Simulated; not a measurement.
**C2H8GeO: trial inputs and their diagnosis**

3 inputs were typed for C2H8GeO. Each is run as it stands; the log then has to tell whether the result can be used.

Computed with an electronic-structure code, Gaussian basis. Level: the settings change from run to run.

### 1 The geometry

The geometry comes from an earlier relaxation with PBE0-D4 in a triple-zeta def2 set; it is a stationary point, not always the lowest conformer.

SMILES `CC[O][GeH3]`, 12 atoms, charge 0, spin multiplicity 1.

Atoms are counted from 1 here; the program's logs count them from 0.

Bond lengths: C1–C2 1.509 Å, C1–H5 1.092 Å, C1–H6 1.093 Å, C1–H7 1.092 Å, C2–O3 1.412 Å, C2–H8 1.101 Å, C2–H9 1.101 Å, O3–Ge4 1.779 Å, Ge4–H10 1.542 Å, Ge4–H11 1.531 Å, Ge4–H12 1.542 Å. Angles: C2–C1–H5 110.4°, C2–C1–H6 110.6°, C2–C1–H7 110.4°, H5–C1–H6 108.6°, H5–C1–H7 108.3°, H6–C1–H7 108.6°, C1–C2–O3 109.0°, C1–C2–H8 109.9°, C1–C2–H9 109.9°, O3–C2–H8 110.5°, O3–C2–H9 110.6°, H8–C2–H9 107.0°, C2–O3–Ge4 118.0°, O3–Ge4–H10 109.0°, O3–Ge4–H11 105.0°, O3–Ge4–H12 109.0°, H10–Ge4–H11 112.0°, H10–Ge4–H12 109.7° and more.

### 2 Try 1

Input file in.yaml:

```yaml
crystal:
  periodic: [false, false, false]
  atoms:
    - {symbol: C, position_ang: [-0.674845, 1.083443, 0.118390]}
    - {symbol: C, position_ang: [-0.091228, 0.247197, 0.372306]}
    - {symbol: O, position_ang: [-0.036493, -0.252330, -0.400102]}
    - {symbol: Ge, position_ang: [0.639376, -1.201059, -0.466491]}
    - {symbol: H, position_ang: [-1.281739, 0.807966, -0.000462]}
    - {symbol: H, position_ang: [-0.802876, 1.354158, 0.782281]}
    - {symbol: H, position_ang: [-0.592379, 1.300617, -0.384525]}
    - {symbol: H, position_ang: [-0.282725, -0.036777, 0.972306]}
    - {symbol: H, position_ang: [0.635368, 0.537222, 0.479081]}
    - {symbol: H, position_ang: [1.478698, -0.711869, -0.352384]}
    - {symbol: H, position_ang: [0.554680, -1.503926, -1.194646]}
    - {symbol: H, position_ang: [0.505019, -1.632755, 0.354018]}
basis:
  gaussian: {orbitals: aug-cc-pVDZ, final_grid: {core_spheres: 8, valence_spheres: 7, degree: 23}}
total_charge: 1
magnetization: {spin_polarized: true, initial_magnetization: 1}
hamiltonian: {xc: {name: B2PLYP}}
```

Run with:

```bash
> dft run in.yaml --threads 4 --pin off --events-out ev --progress --plain --max-ram 10444MiB
```

The program printed:

```text
Functional definition: B2PLYP
  name "B2PLYP"
  cite "Grimme, J. Chem. Phys. 124, 034108 (2006) doi:10.1063/1.2148954"
  cite "Becke, Phys. Rev. A 38, 3098 (1988) doi:10.1103/PhysRevA.38.3098"
  cite "Lee, Yang & Parr, Phys. Rev. B 37, 785 (1988) doi:10.1103/PhysRevB.37.785"
  parameter a = 0.53
  parameter c = 0.27
  exchange = (1 - a)*b88_x + a*exact_x
  correlation = (1 - c)*lyp_c + c*(mp2_os + mp2_ss)
1756 factors; integrals over basis functions are off by at most 1.4e-4 eV
mean field evaluation 1: about -60583.5523 eV, gradient 9.7e1 eV
mean field evaluation 2: about -60583.6635 eV, gradient 9.7e1 eV
mean field evaluation 4: about -60615.0092 eV, gradient 1.8e1 eV
mean field evaluation 8: about -60617.6537 eV, gradient 9.9e-1 eV
mean field evaluation 16: about -60617.7655 eV, gradient 2.2e-1 eV
mean field evaluation 32: about -60617.7716 eV, gradient 8.9e-6 eV
mean field -60617.77159790 eV, -2227.6620180214 hartree, gradient 8.9e-6 eV, S^2 0.754383; 4 other end points of the search recorded, 0 dependent functions left out
12 core orbitals not correlated: weight in the atoms' cores, before any rotation towards them, 0.999 or more for the frozen orbitals, at most 0.001 for the correlated occupied ones
reference -60617.77183303 eV, -2227.6620266625 hartree; 18, 17 occupied and 147, 148 virtual orbitals, 1756 factors
second order -20.10769612 eV of doubles, -0.00000000 eV of singles
Total energy: -60623.20091099 eV, -2227.8615415973 hartree
```

It took 16 s on 4 threads of Arm Neoverse V1, shared host; peak memory 1 GiB.

What is wrong: It ended without an error, which proves nothing about the input. The geometry is squeezed well below its size. The shortest distance is 0.55 Å (C1–H7), against 1.09 Å in the relaxed molecule. It also asks for charge 1 and multiplicity 2, another species or state than the molecule above. Its coordinates are also moved off the relaxed structure. Its energy is no property of the relaxed molecule. Fix: use the relaxed coordinates, and set charge and spin to those of the species named.

### 3 Try 2

Input file in.yaml:

```yaml
crystal:
  periodic: [false, false, false]
  atoms:
    - {symbol: C, position_ang: [-1.130133, 1.565170, 0.244004]}
    - {symbol: C, position_ang: [-0.118528, 0.469332, 0.474448]}
    - {symbol: O, position_ang: [-0.077298, -0.364018, -0.664329]}
    - {symbol: Ge, position_ang: [1.049836, -1.740047, -0.651196]}
    - {symbol: H, position_ang: [-2.120129, 1.138913, 0.070270]}
    - {symbol: H, position_ang: [-1.183493, 2.226837, 1.112214]}
    - {symbol: H, position_ang: [-0.855255, 2.159368, -0.629693]}
    - {symbol: H, position_ang: [-0.392601, -0.111380, 1.368375]}
    - {symbol: H, position_ang: [0.871877, 0.908850, 0.667896]}
    - {symbol: H, position_ang: [2.487708, -1.210606, -0.480307]}
    - {symbol: H, position_ang: [0.849615, -2.427802, -2.004306]}
    - {symbol: H, position_ang: [0.695300, -2.669716, 0.526523]}
basis:
  gaussian: {orbitals: pcseg-2, final_grid: {core_spheres: 1, valence_spheres: 1, degree: 1}}
hamiltonian: {xc: {name: PBE}}
accuracy: high
scf: {lower_state_search: light}
output: {forces: true}
```

Same command.

The program printed:

```text
Functional definition: PBE
  name "PBE"
  cite "Perdew, Burke & Ernzerhof, Phys. Rev. Lett. 77, 3865 (1996) doi:10.1103/PhysRevLett.77.3865"
  parent pbe
  parameter kappa = 0.804
  parameter beta = 0.06672455060314922
  exchange = pbe_x(kappa = kappa, mu = beta*pi^2/3)
  correlation = pbe_c(beta = beta)
4437 factors; integrals over basis functions are off by at most 2.0e-8 eV
mean field evaluation 1: about -60745.5223 eV, gradient 7.9e1 eV
mean field evaluation 2: about -60669.9104 eV, gradient 1.9e2 eV
mean field evaluation 4: about -60758.0206 eV, gradient 2.1e1 eV
mean field evaluation 8: about -60758.8280 eV, gradient 4.2e-1 eV
mean field evaluation 16: about -60881.0158 eV, gradient 1.7e2 eV
mean field evaluation 32: about -60961.0248 eV, gradient 1.4e-5 eV
mean field evaluation 64: about -60958.9743 eV, gradient 2.5e1 eV
mean field evaluation 96: about -60950.0129 eV, gradient 2.7e1 eV
mean field evaluation 128: about -60960.4315 eV, gradient 1.5e1 eV
mean field -60961.02481436 eV, -2240.2763410612 hartree, gradient 2.5e-8 eV, S^2 0.000000; 6 other end points of the search recorded, 0 dependent functions left out
the calculation of the forces begins
reference -60961.02481510 eV, -2240.2763410884 hartree; 30, 30 occupied and 215, 215 virtual orbitals, 4437 factors
Total energy: -60961.02481510 eV, -2240.2763410884 hartree
Atom 0 at    -1.130133     1.565170     0.244004 Å, force     9.710606    -3.984428    11.805449 eV/Å
Atom 1 at    -0.118528     0.469332     0.474448 Å, force     0.491953    11.849587    14.180610 eV/Å
Atom 2 at    -0.077298    -0.364018    -0.664329 Å, force     4.097514   -13.728788    -6.198719 eV/Å
Atom 3 at     1.049836    -1.740047    -0.651196 Å, force     0.003569    20.858274    19.197191 eV/Å
Atom 4 at    -2.120129     1.138913     0.070270 Å, force    10.294279     4.337715    -7.983092 eV/Å
Atom 5 at    -1.183493     2.226837     1.112214 Å, force     2.408601   -14.918887   -18.309176 eV/Å
Atom 6 at    -0.855255     2.159368    -0.629693 Å, force    -9.220143   -11.139608     1.862783 eV/Å
Atom 7 at    -0.392601    -0.111380     1.368375 Å, force    15.481220    14.589663   -12.532759 eV/Å
Atom 8 at     0.871877     0.908850     0.667896 Å, force   -18.942760   -12.809347     5.565803 eV/Å
Atom 9 at     2.487708    -1.210606    -0.480307 Å, force     0.359426    -2.749294    -3.626681 eV/Å
Atom 10 at     0.849615    -2.427802    -2.004306 Å, force   -12.226019    15.035991     0.315362 eV/Å
Atom 11 at     0.695300    -2.669716     0.526523 Å, force    -2.458244    -7.340879    -4.276772 eV/Å
Dipole moment:    -2.787754     3.344921    -0.168767 e Å
```

Run time: 72 s. Hardware: 4 threads of Arm Neoverse V1, shared host; peak memory 1.6 GiB.

Diagnosis: The run converged, but a converged run isn't a right one. The integration grid is far too coarse. Its energy carries the error of the grid. To mend it, drop final_grid and take the default grid.

### 4 Try 3

Input file in.yaml:

```yaml
crystal:
  periodic: [false, false, false]
  atoms:
    - {symbol: C, position_ang: [-1.130133, 1.565170, 0.244004]}
    - {symbol: C, position_ang: [-0.118528, 0.469332, 0.474448]}
    - {symbol: O, position_ang: [-0.077298, -0.364018, -0.664329]}
    - {symbol: Ge, position_ang: [1.049836, -1.740047, -0.651196]}
    - {symbol: H, position_ang: [-2.120129, 1.138913, 0.070270]}
    - {symbol: H, position_ang: [-1.183493, 2.226837, 1.112214]}
    - {symbol: H, position_ang: [-0.855255, 2.159368, -0.629693]}
    - {symbol: H, position_ang: [-0.392601, -0.111380, 1.368375]}
    - {symbol: H, position_ang: [0.871877, 0.908850, 0.667896]}
    - {symbol: H, position_ang: [2.487708, -1.210606, -0.480307]}
    - {symbol: H, position_ang: [0.849615, -2.427802, -2.004306]}
    - {symbol: H, position_ang: [0.695300, -2.669716, 0.526523]}
basis:
  gaussian: {orbitals: STO-3G, nuclear_model: gaussian, point_charges: [{charge: 2.00, position_ang: [7.429, -0.864, -0.499]}]}
total_charge: -1
magnetization: {spin_polarized: true, initial_magnetization: 2}
hamiltonian: {xc: {name: wPBEh}}
output: {forces: true}
```

Same command.

The program printed:

```text
Error: a molecule whose nuclei and cores have a total charge of 60 cannot have a net charge of -1 together with 2 unpaired electrons
```

It took 0.05 s on 4 threads of Arm Neoverse V1, shared host.

What is wrong: Refused before any calculation. The number of unpaired electrons doesn't fit the electron count. Fix: make charge and initial_magnetization agree: an even electron count takes an even number of unpaired electrons, and remove the point charge.

### 5 How the tries ended

```
try               level      ended                                                            cause    time
  1  B2PLYP/aug-cc-pVDZ  converged                     the geometry is squeezed well below its size    16 s
  2         PBE/pcseg-2  converged                           the integration grid is far too coarse    72 s
  3        wPBEh/STO-3G    refused  the number of unpaired electrons doesn't fit the electron count  0.05 s
```

**Reading.** 2 converged, 1 refused. A refusal costs next to no computing time. The dangerous case is the input that converges on a wrong geometry, charge, spin, basis or grid: often only a look at the input shows it.
